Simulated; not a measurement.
# CH₃BFNO: single points with varied inputs

Aim: run CH₃BFNO under a spread of inputs, and see what each costs and gives.

Computed with an electronic-structure code, Gaussian basis. Level: the settings change from run to run.

## (1) The geometry

An earlier PBE0-D4 in a triple-zeta def2 set relaxation fixed the geometry.

SMILES `O/C=N/BF`, 8 atoms, charge 0, spin multiplicity 1.

Atoms are counted from 1 here; the program's logs count them from 0.

Bond lengths: O1–C2 1.336 Å, O1–H6 0.968 Å, C2–N3 1.241 Å, C2–H7 1.092 Å, N3–B4 1.386 Å, B4–F5 1.335 Å, B4–H8 1.197 Å. Angles: C2–O1–H6 107.8°, O1–C2–N3 124.6°, O1–C2–H7 110.2°, N3–C2–H7 125.2°, C2–N3–B4 152.7°, N3–B4–F5 120.0°, N3–B4–H8 121.6°, F5–B4–H8 118.2°.

## (2) wB97X/aug-cc-pVTZ

This run has atoms shaken by 0.08 Å.

in.yaml

```yaml
crystal:
  periodic: [false, false, false]
  atoms:
    - {symbol: O, position_ang: [0.936366, 1.530684, 1.053501]}
    - {symbol: C, position_ang: [0.815907, 0.283942, 0.496397]}
    - {symbol: N, position_ang: [-0.107222, -0.174605, -0.106331]}
    - {symbol: B, position_ang: [-0.987514, -0.938461, -0.717835]}
    - {symbol: F, position_ang: [-0.978547, -1.045991, -2.055017]}
    - {symbol: H, position_ang: [0.091556, 2.165922, 0.900115]}
    - {symbol: H, position_ang: [1.875974, -0.206548, 0.591122]}
    - {symbol: H, position_ang: [-1.842931, -1.627220, -0.110952]}
basis:
  gaussian: {orbitals: aug-cc-pVTZ}
hamiltonian: {xc: {name: wB97X}}
```

Command:

```
$ dft run in.yaml --threads 2 --pin off --events-out ev --progress --plain --max-ram 4352MiB
```

The log of the run:

```text
Functional definition: wB97X
  name "wB97X"
  cite "Chai & Head-Gordon, J. Chem. Phys. 128, 084106 (2008) doi:10.1063/1.2834918"
  cite "Becke, J. Chem. Phys. 107, 8554 (1997) doi:10.1063/1.475007"
  parameter omega = 0.3/bohr
  parameter cx = 0.157706
  parameter cx1 = 0.726479
  parameter cx2 = 1.04760
  parameter cx3 = -5.70635
  parameter cx4 = 13.2794
  parameter css1 = -4.33879
  parameter css2 = 18.2308
  parameter css3 = -31.7430
  parameter css4 = 17.2901
  parameter cos1 = 2.37031
  parameter cos2 = -11.3995
  parameter cos3 = 6.58405
  parameter cos4 = -3.78132
  # The coefficients of nought are those of the uniform gas.
  exchange = spin_sum(e_x_unif_sr(omega)*poly(b97_u_x, 1 - cx, cx1, cx2, cx3, cx4)) + cx*exact_x_sr(omega)
      + exact_x_lr(omega)
  correlation = spin_sum(e_c_pw_same_spin*poly(b97_u_same, 1, css1, css2, css3, css4))
      + integral(e_c_pw_opposite_spin*poly(b97_u_opposite, 1, cos1, cos2, cos3, cos4))
1254 factors; their error is unknown
424 factors; integrals over basis functions are off by at most 2.9e-5 eV
mean field evaluation 1: about -8011.9526 eV, gradient 6.2e1 eV
mean field evaluation 2: about -8012.9641 eV, gradient 6.0e1 eV
mean field evaluation 4: about -8018.4769 eV, gradient 2.2e0 eV
mean field evaluation 8: about -8018.4869 eV, gradient 8.1e-2 eV
mean field evaluation 16: about -8018.4616 eV, gradient 8.6e-5 eV
mean field -8018.46162939 eV, -294.6730297714 hartree, gradient 8.6e-5 eV, S^2 0.000000; 0 other end points of the search recorded, 0 dependent functions left out
reference -8018.46158187 eV, -294.6730280254 hartree; 19, 19 occupied and 280, 280 virtual orbitals, 1254 factors
Total energy: -8018.46158187 eV, -294.6730280254 hartree
```

Run time: 11 s. Hardware: 2 threads of Arm Neoverse V2, shared host; peak memory 0.79 GiB.

## (3) r2SCANh/6-31G*

in.yaml

```yaml
crystal:
  periodic: [false, false, false]
  atoms:
    - {symbol: O, position_ang: [1.061357, 1.528380, 1.028310]}
    - {symbol: C, position_ang: [0.869809, 0.329286, 0.470527]}
    - {symbol: N, position_ang: [-0.173528, -0.022151, -0.103215]}
    - {symbol: B, position_ang: [-0.972552, -0.957939, -0.740112]}
    - {symbol: F, position_ang: [-1.022671, -0.996665, -2.073551]}
    - {symbol: H, position_ang: [0.255392, 2.047403, 0.896668]}
    - {symbol: H, position_ang: [1.761455, -0.289523, 0.590679]}
    - {symbol: H, position_ang: [-1.686963, -1.695892, -0.125306]}
basis:
  gaussian: {orbitals: "6-31G*"}
hamiltonian: {xc: {name: r2SCANh}}
output: {forces: true}
```

The command is unchanged.

The log of the run (excerpt; [...] marks lines left out):

```text
Functional definition: r2SCANh
  name "r2SCANh"
  cite "Bursch, Neugebauer, Ehlert & Grimme, J. Chem. Phys. 156, 134105 (2022) doi:10.1063/5.0086040"
  cite "Furness, Kaplan, Ning, Perdew & Sun, J. Phys. Chem. Lett. 11, 8208 (2020) doi:10.1021/acs.jpclett.0c02405"
  cite "Furness, Kaplan, Ning, Perdew & Sun, J. Phys. Chem. Lett. 11, 9248 (2020) doi:10.1021/acs.jpclett.0c03077"
  parent r2scan
[...]
768 factors; integrals over basis functions are off by at most 9.7e-4 eV
[...]
mean field -8013.20650817 eV, -294.4799076287 hartree, gradient 3.0e-5 eV, S^2 0.000000; 0 other end points of the search recorded, 0 dependent functions left out
[...]
reference -8013.20651333 eV, -294.4799078184 hartree; 19, 19 occupied and 62, 62 virtual orbitals, 768 factors
Total energy: -8013.20651333 eV, -294.4799078184 hartree
Atom 0 at     1.061357     1.528380     1.028310 Å, force     0.364014     0.151137     0.207311 eV/Å
Atom 1 at     0.869809     0.329286     0.470527 Å, force     0.347494    -0.089678     0.113480 eV/Å
Atom 2 at    -0.173528    -0.022151    -0.103215 Å, force    -0.463065    -0.078685    -0.195734 eV/Å
Atom 3 at    -0.972552    -0.957939    -0.740112 Å, force    -0.040489    -0.081142     0.019511 eV/Å
Atom 4 at    -1.022671    -0.996665    -2.073551 Å, force    -0.029004    -0.021318    -0.136408 eV/Å
Atom 5 at     0.255392     2.047403     0.896668 Å, force    -0.227425     0.079445    -0.060469 eV/Å
Atom 6 at     1.761455    -0.289523     0.590679 Å, force     0.060545     0.039686     0.040465 eV/Å
Atom 7 at    -1.686963    -1.695892    -0.125306 Å, force    -0.012070     0.000555     0.011845 eV/Å
Dipole moment:     0.159104     0.205625     0.284930 e Å
```

Wall time 2 s (2 threads of Arm Neoverse V2, shared host).

Largest force 0.509 eV/Å, dipole 1.85 D.

## (4) HSE06/cc-pVTZ

Options: multiplicity 3, density fitting with def2-universal-jkfit, a grid of angular degree 47.

Edit in.yaml of step 3 so:

```diff
@@ -12,4 +12,4 @@
 basis:
-  gaussian: {orbitals: "6-31G*"}
-hamiltonian: {xc: {name: r2SCANh}}
-output: {forces: true}
+  gaussian: {orbitals: cc-pVTZ, fitting: {mean_field: def2-universal-jkfit}, final_grid: {core_spheres: 20, valence_spheres: 16, degree: 47}}
+magnetization: {spin_polarized: true, initial_magnetization: 2}
+hamiltonian: {xc: {name: HSE06}}
```

Same command.

The log of the run (excerpt; [...] marks lines left out):

```text
Functional definition: HSE06
  name "HSE06"
  cite "Heyd, Scuseria & Ernzerhof, J. Chem. Phys. 118, 8207 (2003) doi:10.1063/1.1564060"
  cite "Krukau, Vydrov, Izmaylov & Scuseria, J. Chem. Phys. 125, 224106 (2006) doi:10.1063/1.2404663"
  cite "Heyd & Scuseria, J. Chem. Phys. 120, 7274 (2004) doi:10.1063/1.1668634"
  cite "Ernzerhof & Perdew, J. Chem. Phys. 109, 3313 (1998) doi:10.1063/1.476928"
  cite "Perdew, Burke & Ernzerhof, Phys. Rev. Lett. 77, 3865 (1996) doi:10.1103/PhysRevLett.77.3865"
  parent pbe
[...]
  # The whole range is PBE's own exchange, as in plane waves. The composition of these papers is wPBEh.
[...]
435 factors; integrals over basis functions are off by at most 9.2e-1 eV
435 factors; integrals over basis functions are off by at most 1.8e-7 eV
[...]
mean field -8006.75860503 eV, -294.2429515590 hartree, gradient 3.9e-6 eV, S^2 2.008731; 2 other end points of the search recorded, 0 dependent functions left out
reference -8006.75864224 eV, -294.2429529263 hartree; 20, 18 occupied and 172, 174 virtual orbitals, 435 factors
Total energy: -8006.75864224 eV, -294.2429529263 hartree
```

It took 12 s on 2 threads of Arm Neoverse V2, shared host; peak memory 0.46 GiB.

⟨S²⟩ 2.009.

## (5) PBE/cc-pVTZ-DK

Set apart from the defaults: atoms shaken by 0.03 Å, D3(BJ) dispersion.

in.yaml

```yaml
crystal:
  periodic: [false, false, false]
  atoms:
    - {symbol: O, position_ang: [1.030395, 1.513287, 1.030441]}
    - {symbol: C, position_ang: [0.907801, 0.318172, 0.418469]}
    - {symbol: N, position_ang: [-0.163750, 0.007643, -0.100893]}
    - {symbol: B, position_ang: [-0.969584, -0.992914, -0.757010]}
    - {symbol: F, position_ang: [-1.031745, -0.982368, -2.092006]}
    - {symbol: H, position_ang: [0.252626, 2.017688, 0.902826]}
    - {symbol: H, position_ang: [1.761873, -0.273417, 0.582640]}
    - {symbol: H, position_ang: [-1.711525, -1.720103, -0.207820]}
basis:
  gaussian: {orbitals: cc-pVTZ-DK}
hamiltonian: {xc: {name: PBE}, dispersion: d3bj}
output: {forces: true}
```

The command is unchanged.

The log of the run (excerpt; [...] marks lines left out):

```text
Functional definition: PBE
  name "PBE"
  cite "Perdew, Burke & Ernzerhof, Phys. Rev. Lett. 77, 3865 (1996) doi:10.1103/PhysRevLett.77.3865"
  parent pbe
[...]
1049 factors; their error is unknown
[...]
mean field -8017.20708798 eV, -294.6269262250 hartree, gradient 2.8e-5 eV, S^2 0.000000; 0 other end points of the search recorded, 0 dependent functions left out
[...]
reference -8017.20712519 eV, -294.6269275927 hartree; 19, 19 occupied and 173, 173 virtual orbitals, 1049 factors
Total energy: -8017.32459656 eV, -294.6312445859 hartree
Relativity: scalar
Atom 0 at     1.030395     1.513287     1.030441 Å, force     2.853312    -0.477792     0.687122 eV/Å
Atom 1 at     0.907801     0.318172     0.418469 Å, force    -0.845685     1.586855     1.080664 eV/Å
Atom 2 at    -0.163750     0.007643    -0.100893 Å, force    -2.376754    -2.254200    -1.812058 eV/Å
Atom 3 at    -0.969584    -0.992914    -0.757010 Å, force     0.996311     1.539579     0.305318 eV/Å
Atom 4 at    -1.031745    -0.982368    -2.092006 Å, force     0.072674    -0.040038    -0.394078 eV/Å
Atom 5 at     0.252626     2.017688     0.902826 Å, force    -1.899675     0.927784    -0.409238 eV/Å
Atom 6 at     1.761873    -0.273417     0.582640 Å, force     1.422612    -0.910775     0.004346 eV/Å
Atom 7 at    -1.711525    -1.720103    -0.207820 Å, force    -0.222796    -0.371414     0.537923 eV/Å
Dipole moment:     0.169492     0.126533     0.271824 e Å
```

Wall time 1.9 s (2 threads of Arm Neoverse V2, shared host).

Largest force 3.744 eV/Å, dipole 1.65 D.

## (6) wB97M-V/x2c-TZVPPall

Options: relativity set to scalar.

in.yaml

```yaml
crystal:
  periodic: [false, false, false]
  atoms:
    - {symbol: O, position_ang: [1.061357, 1.528380, 1.028310]}
    - {symbol: C, position_ang: [0.869809, 0.329286, 0.470527]}
    - {symbol: N, position_ang: [-0.173528, -0.022151, -0.103215]}
    - {symbol: B, position_ang: [-0.972552, -0.957939, -0.740112]}
    - {symbol: F, position_ang: [-1.022671, -0.996665, -2.073551]}
    - {symbol: H, position_ang: [0.255392, 2.047403, 0.896668]}
    - {symbol: H, position_ang: [1.761455, -0.289523, 0.590679]}
    - {symbol: H, position_ang: [-1.686963, -1.695892, -0.125306]}
basis:
  gaussian: {orbitals: x2c-TZVPPall}
hamiltonian: {xc: {name: wB97M-V}, pseudopotentials: {relativity: scalar}}
output: {forces: true}
```

The command is unchanged.

The log of the run (excerpt; [...] marks lines left out):

```text
Functional definition: wB97M-V
  name "wB97M-V"
  cite "Mardirossian & Head-Gordon, J. Chem. Phys. 144, 214110 (2016) doi:10.1063/1.4952647"
  cite "Becke, J. Chem. Phys. 107, 8554 (1997) doi:10.1063/1.475007"
  cite "Vydrov & Van Voorhis, J. Chem. Phys. 133, 244103 (2010) doi:10.1063/1.3521275"
  # Of w^i u^j: cxij and so on, Table III.
[...]
  gx(w, u) = 1 - cx + cx01*u + cx10*w
  gss(w, u) = css00 + css04*u^4 + css10*w + css20*w^2 + css43*w^4*u^3
  gos(w, u) = cos00 + cos10*w + (cos20 + cos21*u)*w^2 + (cos60 + cos61*u)*w^6
[...]
      + integral(e_c_pw_mod_opposite_spin*gos(b97_w_opposite, b97_u_opposite)) + vv10(b, c)
989 factors; their error is unknown
232 factors; integrals over basis functions are off by at most 1.0e-5 eV
[...]
mean field -8024.13448612 eV, -294.8815034111 hartree, gradient 4.8e-5 eV, S^2 0.000000; 0 other end points of the search recorded, 0 dependent functions left out
[...]
reference -8024.13453317 eV, -294.8815051403 hartree; 19, 19 occupied and 178, 178 virtual orbitals, 989 factors
Total energy: -8024.13453317 eV, -294.8815051403 hartree
Relativity: scalar
Atom 0 at     1.061357     1.528380     1.028310 Å, force    -0.051883     0.266535     0.079373 eV/Å
Atom 1 at     0.869809     0.329286     0.470527 Å, force     0.127698    -0.316246    -0.074418 eV/Å
Atom 2 at    -0.173528    -0.022151    -0.103215 Å, force     0.054491     0.167784     0.073253 eV/Å
Atom 3 at    -0.972552    -0.957939    -0.740112 Å, force    -0.191250    -0.221623     0.201780 eV/Å
Atom 4 at    -1.022671    -0.996665    -2.073551 Å, force    -0.002303    -0.005310    -0.185802 eV/Å
Atom 5 at     0.255392     2.047403     0.896668 Å, force     0.062817    -0.037542     0.011875 eV/Å
Atom 6 at     1.761455    -0.289523     0.590679 Å, force    -0.094617     0.057637    -0.013505 eV/Å
Atom 7 at    -1.686963    -1.695892    -0.125306 Å, force     0.095048     0.088766    -0.092554 eV/Å
Dipole moment:     0.183520     0.181365     0.324167 e Å
```

It took 8.5 s on 2 threads of Arm Neoverse V2, shared host; peak memory 0.48 GiB.

Largest force 0.356 eV/Å, dipole 1.99 D.

## (7) B97M-V/6-31++G**

Options: multiplicity 3, coordinates scaled by 1.12.

in.yaml

```yaml
crystal:
  periodic: [false, false, false]
  atoms:
    - {symbol: O, position_ang: [1.188720, 1.711786, 1.151707]}
    - {symbol: C, position_ang: [0.974187, 0.368800, 0.526990]}
    - {symbol: N, position_ang: [-0.194351, -0.024809, -0.115601]}
    - {symbol: B, position_ang: [-1.089258, -1.072892, -0.828926]}
    - {symbol: F, position_ang: [-1.145392, -1.116265, -2.322377]}
    - {symbol: H, position_ang: [0.286039, 2.293092, 1.004268]}
    - {symbol: H, position_ang: [1.972830, -0.324265, 0.661560]}
    - {symbol: H, position_ang: [-1.889399, -1.899399, -0.140343]}
basis:
  gaussian: {orbitals: "6-31++G**"}
magnetization: {spin_polarized: true, initial_magnetization: 2}
hamiltonian: {xc: {name: B97M-V}}
output: {forces: true}
```

Launched as before.

The log of the run (excerpt; [...] marks lines left out):

```text
Functional definition: B97M-V
  name "B97M-V"
  cite "Mardirossian & Head-Gordon, J. Chem. Phys. 142, 074111 (2015) doi:10.1063/1.4907719"
  cite "Becke, J. Chem. Phys. 107, 8554 (1997) doi:10.1063/1.475007"
  cite "Vydrov & Van Voorhis, J. Chem. Phys. 133, 244103 (2010) doi:10.1063/1.3521275"
  # Of w^i u^j: cxij and so on, Table III.
[...]
  gx(w, u) = cx00 + cx01*u + cx02*u^2 + (cx10 + cx11*u)*w
  gss(w, u) = css00 + css02*u^2 + css10*w + (css32*w^3 + css42*w^4)*u^2
  gos(w, u) = cos00 + cos01*u + cos03*u^3 + cos10*w + cos32*w^3*u^2
[...]
      + integral(e_c_pw_mod_opposite_spin*gos(b97_w_opposite, b97_u_opposite)) + vv10(b, c)
1057 factors; their error is unknown
[...]
mean field -8010.32258081 eV, -294.3739252533 hartree, gradient 2.6e-6 eV, S^2 2.013982; 4 other end points of the search recorded, 0 dependent functions left out
[...]
reference -8010.32271212 eV, -294.3739300787 hartree; 20, 18 occupied and 93, 95 virtual orbitals, 1057 factors
Total energy: -8010.32271212 eV, -294.3739300787 hartree
Atom 0 at     1.188720     1.711786     1.151707 Å, force    -4.168350    -0.929908    -2.174464 eV/Å
Atom 1 at     0.974187     0.368800     0.526990 Å, force     4.831410     0.190104     2.113244 eV/Å
Atom 2 at    -0.194351    -0.024809    -0.115601 Å, force    -4.017888    -2.356285    -2.524471 eV/Å
Atom 3 at    -1.089258    -1.072892    -0.828926 Å, force     1.400141     1.329873    -0.650308 eV/Å
Atom 4 at    -1.145392    -1.116265    -2.322377 Å, force     0.154802     0.287303     4.430538 eV/Å
Atom 5 at     0.286039     2.293092     1.004268 Å, force     3.175367    -2.306288     0.406166 eV/Å
Atom 6 at     1.972830    -0.324265     0.661560 Å, force    -2.976409     2.156343    -0.272847 eV/Å
Atom 7 at    -1.889399    -1.899399    -0.140343 Å, force     1.600926     1.628859    -1.327860 eV/Å
Dipole moment:    -0.089813     0.079446     0.279482 e Å
```

Wall time 30 s (2 threads of Arm Neoverse V2, shared host).

Largest force 5.298 eV/Å, dipole 1.46 D, ⟨S²⟩ 2.014.

## (8) PBE0-DH/STO-3G

in.yaml

```yaml
crystal:
  periodic: [false, false, false]
  atoms:
    - {symbol: O, position_ang: [1.061357, 1.528380, 1.028310]}
    - {symbol: C, position_ang: [0.869809, 0.329286, 0.470527]}
    - {symbol: N, position_ang: [-0.173528, -0.022151, -0.103215]}
    - {symbol: B, position_ang: [-0.972552, -0.957939, -0.740112]}
    - {symbol: F, position_ang: [-1.022671, -0.996665, -2.073551]}
    - {symbol: H, position_ang: [0.255392, 2.047403, 0.896668]}
    - {symbol: H, position_ang: [1.761455, -0.289523, 0.590679]}
    - {symbol: H, position_ang: [-1.686963, -1.695892, -0.125306]}
basis:
  gaussian: {orbitals: STO-3G}
hamiltonian: {xc: {name: PBE0-DH}}
```

Launched as before.

The log of the run (excerpt; [...] marks lines left out):

```text
Functional definition: PBE0-DH
  name "PBE0-DH"
  cite "Brémond & Adamo, J. Chem. Phys. 135, 024106 (2011) doi:10.1063/1.3604569"
  cite "Perdew, Burke & Ernzerhof, Phys. Rev. Lett. 77, 3865 (1996) doi:10.1103/PhysRevLett.77.3865"
[...]
394 factors; integrals over basis functions are off by at most 3.9e-5 eV
[...]
mean field -7897.57912058 eV, -290.2306795098 hartree, gradient 8.2e-6 eV, S^2 0.000000; 0 other end points of the search recorded, 0 dependent functions left out
5 core orbitals not correlated: weight in the atoms' cores, before any rotation towards them, 1.000 or more for the frozen orbitals, at most 0.000 for the correlated occupied ones
reference -7897.57913028 eV, -290.2306798663 hartree; 14, 14 occupied and 9, 9 virtual orbitals, 394 factors
second order -8.14015848 eV of doubles, -0.00000000 eV of singles
Total energy: -7898.59665009 eV, -290.2680730296 hartree
```

Run time: 0.55 s. Hardware: 2 threads of Arm Neoverse V2, shared host.

## (9) B3LYP/def2-mTZVPP

This run has a grid of angular degree 47, D3(BJ) dispersion.

Edit in.yaml of step 8 so:

```diff
@@ -12,3 +12,3 @@
 basis:
-  gaussian: {orbitals: STO-3G}
-hamiltonian: {xc: {name: PBE0-DH}}
+  gaussian: {orbitals: def2-mTZVPP, final_grid: {core_spheres: 20, valence_spheres: 16, degree: 47}}
+hamiltonian: {xc: {name: B3LYP}, dispersion: d3bj}
```

Same command.

The log of the run (excerpt; [...] marks lines left out):

```text
Functional definition: B3LYP
  name "B3LYP"
  cite "Stephens, Devlin, Chabalowski & Frisch, J. Phys. Chem. 98, 11623 (1994) doi:10.1021/j100096a001"
  cite "Becke, Phys. Rev. A 38, 3098 (1988) doi:10.1103/PhysRevA.38.3098"
  cite "Lee, Yang & Parr, Phys. Rev. B 37, 785 (1988) doi:10.1103/PhysRevB.37.785"
  cite "Vosko, Wilk & Nusair, Can. J. Phys. 58, 1200 (1980) doi:10.1139/p80-159"
[...]
989 factors; their error is unknown
[...]
mean field -8021.37520222 eV, -294.7801015980 hartree, gradient 1.8e-5 eV, S^2 0.000000; 0 other end points of the search recorded, 0 dependent functions left out
reference -8021.37543275 eV, -294.7801100699 hartree; 19, 19 occupied and 106, 106 virtual orbitals, 989 factors
Total energy: -8021.57614848 eV, -294.7874862371 hartree
```

Wall time 2.1 s (2 threads of Arm Neoverse V2, shared host).

## (10) B2GP-PLYP/6-31G*

Set apart from the defaults: unrestricted orbitals, a point charge of -1.00 e beside it.

Edit in.yaml of step 9 so:

```diff
@@ -12,3 +12,5 @@
 basis:
-  gaussian: {orbitals: def2-mTZVPP, final_grid: {core_spheres: 20, valence_spheres: 16, degree: 47}}
-hamiltonian: {xc: {name: B3LYP}, dispersion: d3bj}
+  gaussian: {orbitals: "6-31G*", point_charges: [{charge: -1.00, position_ang: [5.537, -0.704, -0.983]}]}
+magnetization: {spin_polarized: true, initial_magnetization: 0}
+hamiltonian: {xc: {name: B2GP-PLYP}}
+output: {forces: true}
```

The command is unchanged.

The log of the run (excerpt; [...] marks lines left out):

```text
Functional definition: B2GP-PLYP
  name "B2GP-PLYP"
  cite "Karton, Tarnopolsky, Lamère, Schatz & Martin, J. Phys. Chem. A 112, 12868 (2008) doi:10.1021/jp801805p"
  cite "Becke, Phys. Rev. A 38, 3098 (1988) doi:10.1103/PhysRevA.38.3098"
  cite "Lee, Yang & Parr, Phys. Rev. B 37, 785 (1988) doi:10.1103/PhysRevB.37.785"
[...]
768 factors; integrals over basis functions are off by at most 9.7e-4 eV
[...]
mean field -8000.56752253 eV, -294.0154334734 hartree, gradient 5.9e-6 eV, S^2 0.000000; 0 other end points of the search recorded, 0 dependent functions left out
5 core orbitals not correlated: weight in the atoms' cores, before any rotation towards them, 1.000 or more for the frozen orbitals, at most 0.000 for the correlated occupied ones
reference -8000.56760850 eV, -294.0154366329 hartree; 14, 14 occupied and 62, 62 virtual orbitals, 768 factors
second order -22.22583914 eV of doubles, -0.00000000 eV of singles
[...]
Total energy: -8008.56891059 eV, -294.3094790612 hartree
Atom 0 at     1.061357     1.528380     1.028310 Å, force     0.191702     0.323909     0.291073 eV/Å
Atom 1 at     0.869809     0.329286     0.470527 Å, force     1.045766    -0.393434     0.220959 eV/Å
Atom 2 at    -0.173528    -0.022151    -0.103215 Å, force    -0.963051    -0.101576    -0.292676 eV/Å
Atom 3 at    -0.972552    -0.957939    -0.740112 Å, force     0.177635    -0.019000     0.287952 eV/Å
Atom 4 at    -1.022671    -0.996665    -2.073551 Å, force    -0.149027    -0.069187    -0.327039 eV/Å
Atom 5 at     0.255392     2.047403     0.896668 Å, force    -0.212548     0.084785    -0.101566 eV/Å
Atom 6 at     1.761455    -0.289523     0.590679 Å, force    -0.012348     0.129797    -0.055837 eV/Å
Atom 7 at    -1.686963    -1.695892    -0.125306 Å, force    -0.003224     0.047426    -0.067398 eV/Å
Dipole moment:     0.295495     0.181239     0.301160 e Å
```

Wall time 4.7 s (2 threads of Arm Neoverse V2, shared host).

Largest force 1.139 eV/Å, dipole 2.21 D, ⟨S²⟩ 0.000.

## (11) All runs side by side

```tsv
level	charge	multiplicity	geometry	functions	energy (eV)	time
wB97X/aug-cc-pVTZ	0	1	shaken	299	-8018.462	11 s
r2SCANh/6-31G*	0	1	relaxed	81	-8013.207	2 s
HSE06/cc-pVTZ	0	3	relaxed	192	-8006.759	12 s
PBE/cc-pVTZ-DK	0	1	shaken	192	-8017.325	1.9 s
wB97M-V/x2c-TZVPPall	0	1	relaxed	197	-8024.135	8.5 s
B97M-V/6-31++G**	0	3	scaled	113	-8010.323	30 s
PBE0-DH/STO-3G	0	1	relaxed	28	-7898.597	0.55 s
B3LYP/def2-mTZVPP	0	1	relaxed	125	-8021.576	2.1 s
B2GP-PLYP/6-31G*	0	1	relaxed, point charge	81	-8008.569	4.7 s
```

## (12) Results

```
                                         quantity                   value
                                             runs                       9
                                         quickest  PBE0-DH/STO-3G, 0.55 s
                                          slowest  B97M-V/6-31++G**, 30 s
spread of total energies, same state and geometry                125.5 eV
                  dipole, same state and geometry          1.85 to 1.99 D
```

In words: B97M-V/6-31++G** took 54 times as long as PBE0-DH/STO-3G. The jobs differ in tasks and options as well as level. The totals spread over 126 eV; they can't be compared across methods or bases. At the PBE0-D4/def2-TZVP geometry and in the same state, runs without warnings or point charges leave forces up to 0.51 eV/Å (r2SCANh/6-31G*), against 3.7 eV/Å where the atoms were moved.
